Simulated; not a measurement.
# AlNi3: tests of the settings

This session on AlNi3 sets out to sweep the k-point mesh shifted by half a step.

Computed with an electronic-structure code (DFT PBE, scalar-relativistic, plane waves, PAW, unless a step's input says otherwise).

1 further run of the same task is left out (for a known fault of the program).

### 1 The starting structure

The structure is cubic, space group Fm-3m (No. 225). Conventional cell: a = 5.604 Å, b = 5.604 Å, c = 5.604 Å, α = 90.00°, β = 90.00°, γ = 90.00°. Al (site symmetry m-3m) has 8 Ni at 2.43 Å as nearest neighbours. Ni (site symmetry -43m) is surrounded by 4 Al at 2.43 Å and 4 Ni at 2.43 Å. Ni (site symmetry m-3m) is surrounded by 8 Ni at 2.43 Å.

Coordinates:

```xyz
4
Lattice="0.0000 2.8019 2.8019 2.8019 0.0000 2.8019 2.8019 2.8019 0.0000" Properties=species:S:1:pos:R:3 pbc="T T T"
Al    2.8019    2.8019    2.8019
Ni    1.4009    1.4009    1.4009
Ni    0.0000    0.0000    0.0000
Ni    4.2028    4.2028    4.2028
```

The structure comes from the Materials Project (structure only); it is used as listed.

### 2 The base input

Contents of input.yaml:

```yaml
crystal:
  lattice:
    - [0.0, 2.8018887551, 2.8018887551]
    - [2.8018887551, 0.0, 2.8018887551]
    - [2.8018887551, 2.8018887551, 0.0]
  atoms:
    - { symbol: Al, position: [0.5, 0.5, 0.5] }
    - { symbol: Ni, position: [0.25, 0.25, 0.25] }
    - { symbol: Ni, position: [0.0, 0.0, 0.0] }
    - { symbol: Ni, position: [0.75, 0.75, 0.75] }
basis:
  ecutwfc: 420
kpoints:
  mp_grid: { grid: [14, 14, 14] }
hamiltonian:
  xc: pbe
scf:
  occupations: { method: gaussian, width: 0.1 }
output:
  forces: true
  stress: true
  eigenvalues: true
  populations: true
  write_density: true
  write_potential: true
  elf: true
  volumetric_format: npy
```

It was run beforehand and gave: -4514.5311 eV/atom at zero smearing, pressure 7.11 GPa, largest force 0.000 eV/Å, no gap on the mesh, in 7 SCF cycles and 10 s.

### 3 K-point mesh shifted by half a step: 8×8×8

Edit input.yaml of step 2 so:

```diff
@@ -13,3 +13,3 @@
 kpoints:
-  mp_grid: { grid: [14, 14, 14] }
+  mp_grid: { grid: [8, 8, 8], shift: [0.5, 0.5, 0.5] }
 hamiltonian:
@@ -22,6 +22 @@
   eigenvalues: true
-  populations: true
-  write_density: true
-  write_potential: true
-  elf: true
-  volumetric_format: npy
```

Run with:

```bash
$ dft run input.yaml --threads 1 --pin off --max-ram 2560MiB --backend cpu --events-out ev --progress --plain --runs-dir out
```

Standard output, shortened:

```text
Warning: crystal.symmetry: narrowed to the stabiliser of the k-point mesh — unitary ops 48 → 12; excluded 36 operations that carry a point of the 8×8×8 mesh (shift [0.5, 0.5, 0.5]) off the mesh (the run samples exactly the mesh kpoints.mp_grid names, as under crystal.symmetry.detect: [...]
Warning: RAYON_NUM_THREADS=1 ignored (pool sized by the plan → 1); use --threads N
[...]
Pseudopotentials: kind: paw
Pseudopotential: Al, paw, valence charge 3, recommended cutoff 420 eV (normal), Al.paw
Pseudopotential: Ni, paw, valence charge 18, recommended cutoff 420 eV (normal), Ni.paw
Functional definition: PBE
[...]
Crystal: 4 atoms, lattice volume = 43.993 Å³
Basis set: ecut = 420 eV, 869 PW (Γ), exchange–correlation on 54×54×54 points (8 copies of the dense FFT grid, shifted against one another)
Bands: 35, of which v1, the nominal top of the filled ones, is band 29 counted from 1 (28 counted from 0)
Symmetry: 12 space group operations
k-points: 60 of 512
[...]
SCF iter   1: F=—  HF=-18058.136681 eV  |F-HF|=—  |Δ(HF+E_count)|=         —  Δρ=1.79e-2  dr2=1.18e-1  ethr=1.77e-3  ⟨swp⟩=5.3  Hψ=7035  notcnv=0
[...]
SCF iter   7: F=-18058.130466 eV  HF=-18058.130466 eV  |F-HF|=3.65e-9  |Δ(HF+E_count)|=   1.70e-7  Δρ=4.55e-6  dr2=5.59e-9  ethr=1.75e-10  ⟨swp⟩=6.5  Hψ=9700  notcnv=0
[...]
SCF converged after 7 iterations
Free energy (F): -18058.130466 eV
[...]
E sigma→0 (E₀):  -18058.123696 eV
Entropy (-TS):   -0.013539 eV (-3.385 meV/atom)
Fermi energy:    16.461603 eV
[...]
--- Forces (eV/Å), atoms counted from 1 ---
  atom   1  Al    -0.00000000    -0.00000000     0.00000000
  atom   2  Ni     0.00014693     0.00014693     0.00014693
  atom   3  Ni     0.00000000    -0.00000000    -0.00000000
  atom   4  Ni    -0.00014693    -0.00014693    -0.00014693
[...]
--- Stress (GPa, compression-positive) ---
        7.112056       0.069958       0.069958
        0.069958       7.112056       0.069958
        0.069958       0.069958       7.112056
  P = ⅓ Tr σ = 7.1121 GPa (71.121 kbar)
--- Band table (eV; the first three rows and the last of 60) ---
[...]
```

Wall time 4.5 s (1 thread of Intel Xeon at 2.70GHz, shared host); peak memory 0.38 GiB.

Result: -4514.5309 eV/atom at zero smearing, pressure 7.11 GPa and no gap on the mesh. The log warns that the mesh lowers the symmetry.

### 4 K-point mesh shifted by half a step: 10×10×10

Edit input.yaml of step 3 so:

```diff
@@ -13,3 +13,3 @@
 kpoints:
-  mp_grid: { grid: [8, 8, 8], shift: [0.5, 0.5, 0.5] }
+  mp_grid: { grid: [10, 10, 10], shift: [0.5, 0.5, 0.5] }
 hamiltonian:
```

Run with:

```bash
$ dft run input.yaml --threads 1 --pin off --max-ram 2560MiB --backend cpu --events-out ev --progress --plain --runs-dir out
```

Standard output, shortened:

```text
Warning: crystal.symmetry: narrowed to the stabiliser of the k-point mesh — unitary ops 48 → 12; excluded 36 operations that carry a point of the 10×10×10 mesh (shift [0.5, 0.5, 0.5]) off the mesh (the run samples exactly the mesh kpoints.mp_grid names, as under crystal.symmetry.detect: [...]
Warning: RAYON_NUM_THREADS=1 ignored (pool sized by the plan → 1); use --threads N
[...]
[... 4 set-up lines as earlier in the session ...]
[...]
Crystal: 4 atoms, lattice volume = 43.993 Å³
Basis set: ecut = 420 eV, 869 PW (Γ), exchange–correlation on 54×54×54 points (8 copies of the dense FFT grid, shifted against one another)
Bands: 35, of which v1, the nominal top of the filled ones, is band 29 counted from 1 (28 counted from 0)
[... 1 set-up line as earlier in the session ...]
k-points: 110 of 1000
[...]
SCF iter   1: F=—  HF=-18058.137104 eV  |F-HF|=—  |Δ(HF+E_count)|=         —  Δρ=1.77e-2  dr2=1.15e-1  ethr=1.77e-3  ⟨swp⟩=5.4  Hψ=12934  notcnv=0
[...]
SCF iter   7: F=-18058.131132 eV  HF=-18058.131132 eV  |F-HF|=3.50e-9  |Δ(HF+E_count)|=   1.57e-7  Δρ=4.22e-6  dr2=5.43e-9  ethr=1.75e-10  ⟨swp⟩=6.5  Hψ=16758  notcnv=0
[...]
SCF converged after 7 iterations
Free energy (F): -18058.131132 eV
[...]
E sigma→0 (E₀):  -18058.124169 eV
Entropy (-TS):   -0.013926 eV (-3.481 meV/atom)
Fermi energy:    16.458868 eV
[...]
--- Forces (eV/Å), atoms counted from 1 ---
  atom   1  Al    -0.00000000    -0.00000000    -0.00000000
  atom   2  Ni     0.00367293     0.00367293     0.00367293
  atom   3  Ni     0.00000000     0.00000000    -0.00000000
  atom   4  Ni    -0.00367293    -0.00367293    -0.00367293
[...]
--- Stress (GPa, compression-positive) ---
        7.119490       0.010196       0.010196
        0.010196       7.119490       0.010196
        0.010196       0.010196       7.119490
  P = ⅓ Tr σ = 7.1195 GPa (71.195 kbar)
--- Band table (eV; the first three rows and the last of 110) ---
[...]
```

Run time: 8.2 s. Hardware: 1 thread of Intel Xeon at 2.70GHz, shared host; peak memory 0.43 GiB.

Result: -4514.5310 eV/atom at zero smearing, pressure 7.12 GPa, largest force 0.006 eV/Å and no gap on the mesh. The log warns that the mesh lowers the symmetry.

### 5 K-point mesh shifted by half a step set to 12×12×12

Edit input.yaml of step 4 so:

```diff
@@ -13,3 +13,3 @@
 kpoints:
-  mp_grid: { grid: [10, 10, 10], shift: [0.5, 0.5, 0.5] }
+  mp_grid: { grid: [12, 12, 12], shift: [0.5, 0.5, 0.5] }
 hamiltonian:
```

Run with:

```bash
$ dft run input.yaml --threads 1 --pin off --max-ram 2560MiB --backend cpu --events-out ev --progress --plain --runs-dir out
```

Standard output, shortened:

```text
Warning: crystal.symmetry: narrowed to the stabiliser of the k-point mesh — unitary ops 48 → 12; excluded 36 operations that carry a point of the 12×12×12 mesh (shift [0.5, 0.5, 0.5]) off the mesh (the run samples exactly the mesh kpoints.mp_grid names, as under crystal.symmetry.detect: [...]
Warning: RAYON_NUM_THREADS=1 ignored (pool sized by the plan → 1); use --threads N
[...]
[... 4 set-up lines as earlier in the session ...]
[...]
Crystal: 4 atoms, lattice volume = 43.993 Å³
Basis set: ecut = 420 eV, 869 PW (Γ), exchange–correlation on 54×54×54 points (8 copies of the dense FFT grid, shifted against one another)
Bands: 35, of which v1, the nominal top of the filled ones, is band 29 counted from 1 (28 counted from 0)
[... 1 set-up line as earlier in the session ...]
k-points: 182 of 1728
[...]
SCF iter   1: F=—  HF=-18058.137346 eV  |F-HF|=—  |Δ(HF+E_count)|=         —  Δρ=1.76e-2  dr2=1.13e-1  ethr=1.77e-3  ⟨swp⟩=5.4  Hψ=21387  notcnv=0
[...]
SCF iter   7: F=-18058.131435 eV  HF=-18058.131435 eV  |F-HF|=2.73e-9  |Δ(HF+E_count)|=   1.58e-7  Δρ=3.55e-6  dr2=4.74e-9  ethr=1.75e-10  ⟨swp⟩=6.5  Hψ=27804  notcnv=0
[...]
SCF converged after 7 iterations
Free energy (F): -18058.131435 eV
[...]
E sigma→0 (E₀):  -18058.124705 eV
Entropy (-TS):   -0.013459 eV (-3.365 meV/atom)
Fermi energy:    16.458659 eV
[...]
--- Forces (eV/Å), atoms counted from 1 ---
  atom   1  Al    -0.00000000     0.00000000     0.00000000
  atom   2  Ni     0.00132674     0.00132674     0.00132674
  atom   3  Ni     0.00000000     0.00000000     0.00000000
  atom   4  Ni    -0.00132674    -0.00132674    -0.00132674
[...]
--- Stress (GPa, compression-positive) ---
        7.114732      -0.012070      -0.012070
       -0.012070       7.114732      -0.012070
       -0.012070      -0.012070       7.114732
  P = ⅓ Tr σ = 7.1147 GPa (71.147 kbar)
--- Band table (eV; the first three rows and the last of 182) ---
[...]
```

Run time: 15 s. Hardware: 1 thread of Intel Xeon at 2.70GHz, shared host; peak memory 0.5 GiB.

Result: -4514.5312 eV/atom at zero smearing, pressure 7.11 GPa, largest force 0.002 eV/Å and no gap on the mesh. The log warns that the mesh lowers the symmetry.

### 6 What the k-point mesh shifted by half a step changes

Energies are per atom, extrapolated to zero smearing, and count from the base run (14×14×14 mesh through Γ, Gaussian smearing of 0.1 eV). Pressure is positive in compression.

```tsv
shifted mesh	ΔE (meV/atom)	pressure (GPa)	largest change of a force component (eV/Å)	irreducible points	SCF cycles	CPU time
8×8×8	0.15	7.11	0.000	60	7	4.4 s
10×10×10	0.04	7.12	0.004	110	7	8.2 s
12×12×12	-0.10	7.11	0.001	182	7	15 s
```

Times: CPU seconds on a shared machine, a rough guide.

### 7 Outcome

| quantity | value |
| --- | --- |
| largest energy shift, k-point mesh shifted by half a step | 0.15 meV/atom at 8×8×8 |

**Reading.** The densest shifted mesh lands 0.10 meV/atom from the base run. The shift lowers the symmetry that the mesh keeps. The final runs have no spin polarisation, so no magnetic state was tried and one may lie lower.
